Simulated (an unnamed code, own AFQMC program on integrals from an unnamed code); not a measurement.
# PtN₂ (triplet): AFQMC on the coupled-cluster ladder at angle Pt1–N2–N3 = 123.5°, def2-SVP, part 2 of 2

unnamed code, Gaussian basis, and an in-house AFQMC program on its integrals; all values are calculated; def2-SVP, frozen cores.

**7. B3LYP (unrestricted)**

in.yaml

```yaml
crystal:
  periodic: [false, false, false]
  atoms:
    - {symbol: Pt, position_ang: [0.000000, 0.071223, 0.297820]}
    - {symbol: N, position_ang: [0.000000, -0.788598, -1.610096]}
    - {symbol: N, position_ang: [0.000000, -0.203392, -2.537919]}
basis:
  gaussian: {orbitals: def2-SVP}
magnetization: {spin_polarized: true, initial_magnetization: 2}
hamiltonian: {xc: {name: B3LYP}}
```

Launch:

```console
$ dft run in.yaml --threads 1 --pin off --events-out ev --progress --plain --max-ram 5632MiB --backend cpu
```

The log of the run:

```text
Functional definition: B3LYP
  name "B3LYP"
  cite "Stephens, Devlin, Chabalowski & Frisch, J. Phys. Chem. 98, 11623 (1994) doi:10.1021/j100096a001"
  cite "Becke, Phys. Rev. A 38, 3098 (1988) doi:10.1103/PhysRevA.38.3098"
  cite "Lee, Yang & Parr, Phys. Rev. B 37, 785 (1988) doi:10.1103/PhysRevB.37.785"
  cite "Vosko, Wilk & Nusair, Can. J. Phys. 58, 1200 (1980) doi:10.1139/p80-159"
  parameter a0 = 0.2
  parameter ax = 0.72
  parameter ac = 0.81
  exchange = (1 - a0 - ax)*slater_x + ax*b88_x + a0*exact_x
  correlation = (1 - ac)*vwn_rpa_c + ac*lyp_c
610 factors; integrals over basis functions are off by at most 9.5e-4 eV
mean field evaluation 1: about -6222.3882 eV, gradient 1.8e1 eV
mean field evaluation 2: about -6222.2453 eV, gradient 2.0e1 eV
mean field evaluation 4: about -6224.1438 eV, gradient 2.5e0 eV
mean field evaluation 8: about -6224.3085 eV, gradient 2.4e-1 eV
mean field evaluation 16: about -6224.3119 eV, gradient 2.9e-2 eV
mean field evaluation 32: about -6224.3124 eV, gradient 8.4e-4 eV
mean field evaluation 64: about -6224.3279 eV, gradient 2.3e-1 eV
mean field evaluation 96: about -6224.3349 eV, gradient 1.1e-1 eV
mean field -6224.33518350 eV, -228.7400989879 hartree, gradient 2.2e-6 eV, S^2 2.004041; 8 other end points of the search recorded, 0 dependent functions left out
reference -6224.33537245 eV, -228.7401059313 hartree; 17, 15 occupied and 43, 45 virtual orbitals, 610 factors
Total energy: -6224.33537245 eV, -228.7401059313 hartree
```

Wall time 20 s (1 thread of AMD EPYC 7R13 (Zen 3), shared host); peak memory 1.7 GiB.

From the report: ⟨S²⟩ of the determinant 2.004 (pure triplet: 2.00).

**8. wB97M-V (unrestricted)**

in.yaml, as its differences from that of step 7:

```diff
@@ -9,2 +9,3 @@
 magnetization: {spin_polarized: true, initial_magnetization: 2}
-hamiltonian: {xc: {name: B3LYP}}
+hamiltonian: {xc: {name: wB97M-V}}
+output: {orbitals: {seedname: orbitals}}
```

Launched as before.

The log of the run:

```text
Functional definition: wB97M-V
  name "wB97M-V"
  cite "Mardirossian & Head-Gordon, J. Chem. Phys. 144, 214110 (2016) doi:10.1063/1.4952647"
  cite "Becke, J. Chem. Phys. 107, 8554 (1997) doi:10.1063/1.475007"
  cite "Vydrov & Van Voorhis, J. Chem. Phys. 133, 244103 (2010) doi:10.1063/1.3521275"
  # Of w^i u^j: cxij and so on, Table III.
  parameter omega = 0.3/bohr
  parameter cx = 0.15
  parameter cx01 = 1.007
  parameter cx10 = 0.259
  parameter css00 = 0.443
  parameter css04 = -1.437
  parameter css10 = -4.535
  parameter css20 = -3.390
  parameter css43 = 4.278
  parameter cos00 = 1.000
  parameter cos10 = 1.358
  parameter cos20 = 2.924
  parameter cos21 = -8.812
  parameter cos60 = -1.390
  parameter cos61 = 9.142
  parameter b = 6.0
  parameter c = 0.01
  gx(w, u) = 1 - cx + cx01*u + cx10*w
  gss(w, u) = css00 + css04*u^4 + css10*w + css20*w^2 + css43*w^4*u^3
  gos(w, u) = cos00 + cos10*w + (cos20 + cos21*u)*w^2 + (cos60 + cos61*u)*w^6
  exchange = spin_sum(e_x_unif_sr(omega)*gx(b97_w, b97_u_x)) + cx*exact_x_sr(omega) + exact_x_lr(omega)
  correlation = spin_sum(e_c_pw_mod_same_spin*gss(b97_w, b97_u_same))
      + integral(e_c_pw_mod_opposite_spin*gos(b97_w_opposite, b97_u_opposite)) + vv10(b, c)
610 factors; integrals over basis functions are off by at most 9.5e-4 eV
140 factors; integrals over basis functions are off by at most 2.7e-5 eV
mean field evaluation 1: about -6218.1006 eV, gradient 1.6e1 eV
mean field evaluation 2: about -6218.6216 eV, gradient 1.5e1 eV
mean field evaluation 4: about -6219.6671 eV, gradient 1.0e0 eV
mean field evaluation 8: about -6219.7920 eV, gradient 1.7e-1 eV
mean field evaluation 16: about -6219.7934 eV, gradient 1.7e-2 eV
mean field evaluation 32: about -6219.7936 eV, gradient 6.2e-4 eV
mean field evaluation 64: about -6219.6851 eV, gradient 2.4e-1 eV
mean field -6219.79360910 eV, -228.5731992068 hartree, gradient 3.1e-6 eV, S^2 2.003910; 5 other end points of the search recorded, 0 dependent functions left out
reference -6219.79364459 eV, -228.5732005113 hartree; 17, 15 occupied and 43, 45 virtual orbitals, 610 factors
Total energy: -6219.79364459 eV, -228.5732005113 hartree
```

Run time: 21 s. Hardware: 1 thread of AMD EPYC 7R13 (Zen 3), shared host; peak memory 1.7 GiB.

From the report: ⟨S²⟩ of the determinant 2.004 (pure triplet: 2.00).

**9. B2PLYP (unrestricted)**

in.yaml, as its differences from that of step 8:

```diff
@@ -9,3 +9,3 @@
 magnetization: {spin_polarized: true, initial_magnetization: 2}
-hamiltonian: {xc: {name: wB97M-V}}
-output: {orbitals: {seedname: orbitals}}
+hamiltonian: {xc: {name: B2PLYP}}
+correlation: {electrons: outside_noble_gas}
```

Launched as before.

The log of the run:

```text
Functional definition: B2PLYP
  name "B2PLYP"
  cite "Grimme, J. Chem. Phys. 124, 034108 (2006) doi:10.1063/1.2148954"
  cite "Becke, Phys. Rev. A 38, 3098 (1988) doi:10.1103/PhysRevA.38.3098"
  cite "Lee, Yang & Parr, Phys. Rev. B 37, 785 (1988) doi:10.1103/PhysRevB.37.785"
  parameter a = 0.53
  parameter c = 0.27
  exchange = (1 - a)*b88_x + a*exact_x
  correlation = (1 - c)*lyp_c + c*(mp2_os + mp2_ss)
610 factors; integrals over basis functions are off by at most 9.5e-4 eV
mean field evaluation 1: about -6207.4748 eV, gradient 1.5e1 eV
mean field evaluation 2: about -6207.6209 eV, gradient 1.5e1 eV
mean field evaluation 4: about -6208.9789 eV, gradient 2.2e0 eV
mean field evaluation 8: about -6209.0286 eV, gradient 1.9e-1 eV
mean field evaluation 16: about -6209.0295 eV, gradient 2.3e-2 eV
mean field evaluation 32: about -6209.0267 eV, gradient 8.7e-2 eV
mean field evaluation 64: about -6209.0280 eV, gradient 9.2e-2 eV
mean field -6209.03017914 eV, -228.1776504516 hartree, gradient 1.9e-6 eV, S^2 2.009014; 6 other end points of the search recorded, 0 dependent functions left out
6 core orbitals not correlated: weight in the atoms' cores, before any rotation towards them, 1.000 or more for the frozen orbitals, at most 0.000 for the correlated occupied ones
reference -6209.03029710 eV, -228.1776547864 hartree; 11, 9 occupied and 43, 45 virtual orbitals, 610 factors
second order -17.99437400 eV of doubles, -0.00000000 eV of singles
Total energy: -6213.88877808 eV, -228.3562006692 hartree
```

Run time: 9.5 s. Hardware: 1 thread of AMD EPYC 7R13 (Zen 3), shared host; peak memory 1.7 GiB.

From the report: ⟨S²⟩ of the determinant 2.009 (pure triplet: 2.00).

**10. Phaseless AFQMC, CISD trial on UHF**

It reads the integrals that the CCSD(T) run on this determinant wrote.

Launch:

```console
$ afqmc ham --method phaseless --trial cisd --walkers 4000 --populations 20 --least-time 60 --time-step 0.005 --steps-per-block 50 --equilibration-blocks 40 --max-blocks 4000 --target-error 0.00027 --factor-cut 1e-05 --start spin_pure --seed 1253 --release-times 0.24,0.6,1.2,1.8,2.6 --release-step 0.04 --release-every 4 --taylor-order 6
```

The log of the run:

```text
orbitals 54  electrons 11 9  factors 452 of 610
reference energy -227.20747300 Eh
CCSD correlation -0.52720951 Eh in 22 cycles, weight of the determinant in the CISD state 0.8217
energy of the start -227.731862 Eh
 block  time / (1/Eh)  mean weight  energy / Eh
     1     0.250  0.9997  -227.721307
     2     0.500  1.0002  -227.732263
     3     0.750  1.0001  -227.740165
     4     1.000  0.9999  -227.744967
     5     1.250  0.9999  -227.748237
     6     1.500  1.0000  -227.750230
     7     1.750  0.9999  -227.750561
     8     2.000  1.0006  -227.751858
     9     2.250  0.9999  -227.753904
    10     2.500  0.9994  -227.752428
    11     2.750  1.0002  -227.752186
    13     3.250  0.9999  -227.756421
    15     3.750  0.9996  -227.755689
    17     4.250  0.9999  -227.755885
    19     4.750  1.0000  -227.755159
    21     5.250  1.0004  -227.755816
    23     5.750  0.9998  -227.757160
    25     6.250  1.0004  -227.757071
    27     6.750  1.0000  -227.754161
    29     7.250  1.0000  -227.754260
    31     7.750  0.9996  -227.757480
    33     8.250  1.0000  -227.756586
    35     8.750  0.9999  -227.756956
    37     9.250  1.0002  -227.757716
    39     9.750  1.0000  -227.755788
    41    10.250  1.0002  -227.756275
    43    10.750  0.9999  -227.756632
    45    11.250  0.9995  -227.753742
    47    11.750  0.9999  -227.752373
    49    12.250  1.0000  -227.755641
    51    12.750  0.9998  -227.754188
    53    13.250  0.9999  -227.752661
    55    13.750  1.0000  -227.754075
    57    14.250  1.0001  -227.752005
    59    14.750  1.0000  -227.754655
    61    15.250  1.0005  -227.754487
    63    15.750  0.9999  -227.752563
    65    16.250  1.0005  -227.755026
    67    16.750  1.0002  -227.755042
    69    17.250  0.9999  -227.754737
    71    17.750  0.9992  -227.755062
    73    18.250  0.9999  -227.755909
    75    18.750  1.0002  -227.753499
    77    19.250  0.9999  -227.755046
    79    19.750  0.9996  -227.752883
    81    20.250  0.9998  -227.754041
    83    20.750  1.0000  -227.755364
    85    21.250  1.0000  -227.754813
    87    21.750  1.0003  -227.754319
    89    22.250  1.0000  -227.753400
    91    22.750  1.0007  -227.757466
    93    23.250  1.0007  -227.758190
    95    23.750  1.0001  -227.757011
    97    24.250  1.0001  -227.755164
    99    24.750  0.9997  -227.753617
   101    25.250  0.9996  -227.752039
   103    25.750  0.9999  -227.753140
   105    26.250  0.9999  -227.758533
   107    26.750  1.0000  -227.752648
   109    27.250  1.0005  -227.754929
   111    27.750  1.0002  -227.755225
   113    28.250  1.0003  -227.757772
   115    28.750  1.0002  -227.754592
   117    29.250  1.0006  -227.753665
error from the spread of 20 populations
released: time / (1/Eh)  energy / Eh  error  mean overlap
  0.24  -227.755093  0.000297  0.9989
  0.60  -227.755977  0.000275  0.9980
  1.20  -227.756720  0.000414  0.9888
  1.80  -227.756983  0.000638  0.9736
  2.60  -227.758078  0.001001  0.9621
energy -227.754700 +/- 0.000334 Eh
```

Energy -6197.5211 ± 0.0091 eV. Caveats: constraint bias not in the error.

**11. All levels side by side**

On the UHF determinant, counted from CCSDT(Q) (a yardstick, not exact):

```
                                                level  energy (eV)  from CCSDT(Q) (kJ/mol)  statistical error (kJ/mol)
                                                   HF   -6182.6303                 +1441.4                                     
                                                  MP2   -6197.1366                   +41.8                                     
                                                 CCSD   -6196.9764                   +57.2                                     
                                              CCSD(T)   -6197.5021                    +6.5                                     
                                             CCSDT(Q)   -6197.5694                     0.0                                     
Phaseless AFQMC, CISD trial, step 0.005, 4000 walkers   -6197.5211                    +4.7                         0.9
```

The functionals' totals stand on their own zeros and serve differences with other points: PBE -6221.181 eV; r2SCAN -6222.892 eV; PBE0 -6219.514 eV; B3LYP -6224.335 eV; wB97M-V -6219.794 eV; B2PLYP -6213.889 eV.

**12. Summary of results**

What follows sums up all 2 parts.

```
                                        quantity              value
                    CCSD(T) on UHF from CCSDT(Q)        +6.5 kJ/mol
Phaseless AFQMC, CISD trial on UHF from CCSDT(Q)  +4.7 ± 0.9 kJ/mol
```

What this shows: On UHF the phaseless walk with the CISD trial lies +4.7 kJ/mol from CCSDT(Q), 5 times its error bar. Error bars are statistical and leave out the constraint, the time step and what remains of the start. Pt carries a core potential, and spin-orbit coupling is left out.
